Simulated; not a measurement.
**Mn2Ge: equation of state with PBE**

Crystal: Mn2Ge.

```
Ge Mn
1.0
     0.00000    2.73096    2.73096
     2.73096    0.00000    2.73096
     2.73096    2.73096    0.00000
Ge Mn
1 2
Cartesian
  4.0964 4.0964 4.0964
  1.3655 1.3655 1.3655
  0.0000 0.0000 0.0000
```

The cell comes from a database or a generator and needn't be the stable form of this composition.

- Program: an electronic-structure code
- Task: equation of state
- Functional: PBE
- Potentials or basis: all-electron LAPW, scalar-relativistic
- Basis error allowed: 0.001 eV/atom
- k mesh: 8 × 8 × 8
- Occupations: fermi-dirac, width 0.05 eV
- Spin: collinear spin, ferromagnetic start
- Starting moments: [0.0, 4.0, 4.0] μB

```
Equilibrium volume : 14.70 Å³/atom (rough: see the caveat)
Bulk modulus       : 76 GPa (rough)
```

Energy against volume, from the lowest point:
```tsv
volume (Å³/atom)	energy (meV/atom)
12.764	87.08
13.035	60.43
13.307	39.51
13.579	23.65
13.850	12.19
14.122	4.43
14.393	0.00
```

All runs of the series together: 3.8 min on 4 threads of AMD EPYC 7B13 (Zen 3), with other jobs on the host.

Caveat: the minimum lies near or beyond the end of the volumes run; the starting moments weren't kept.
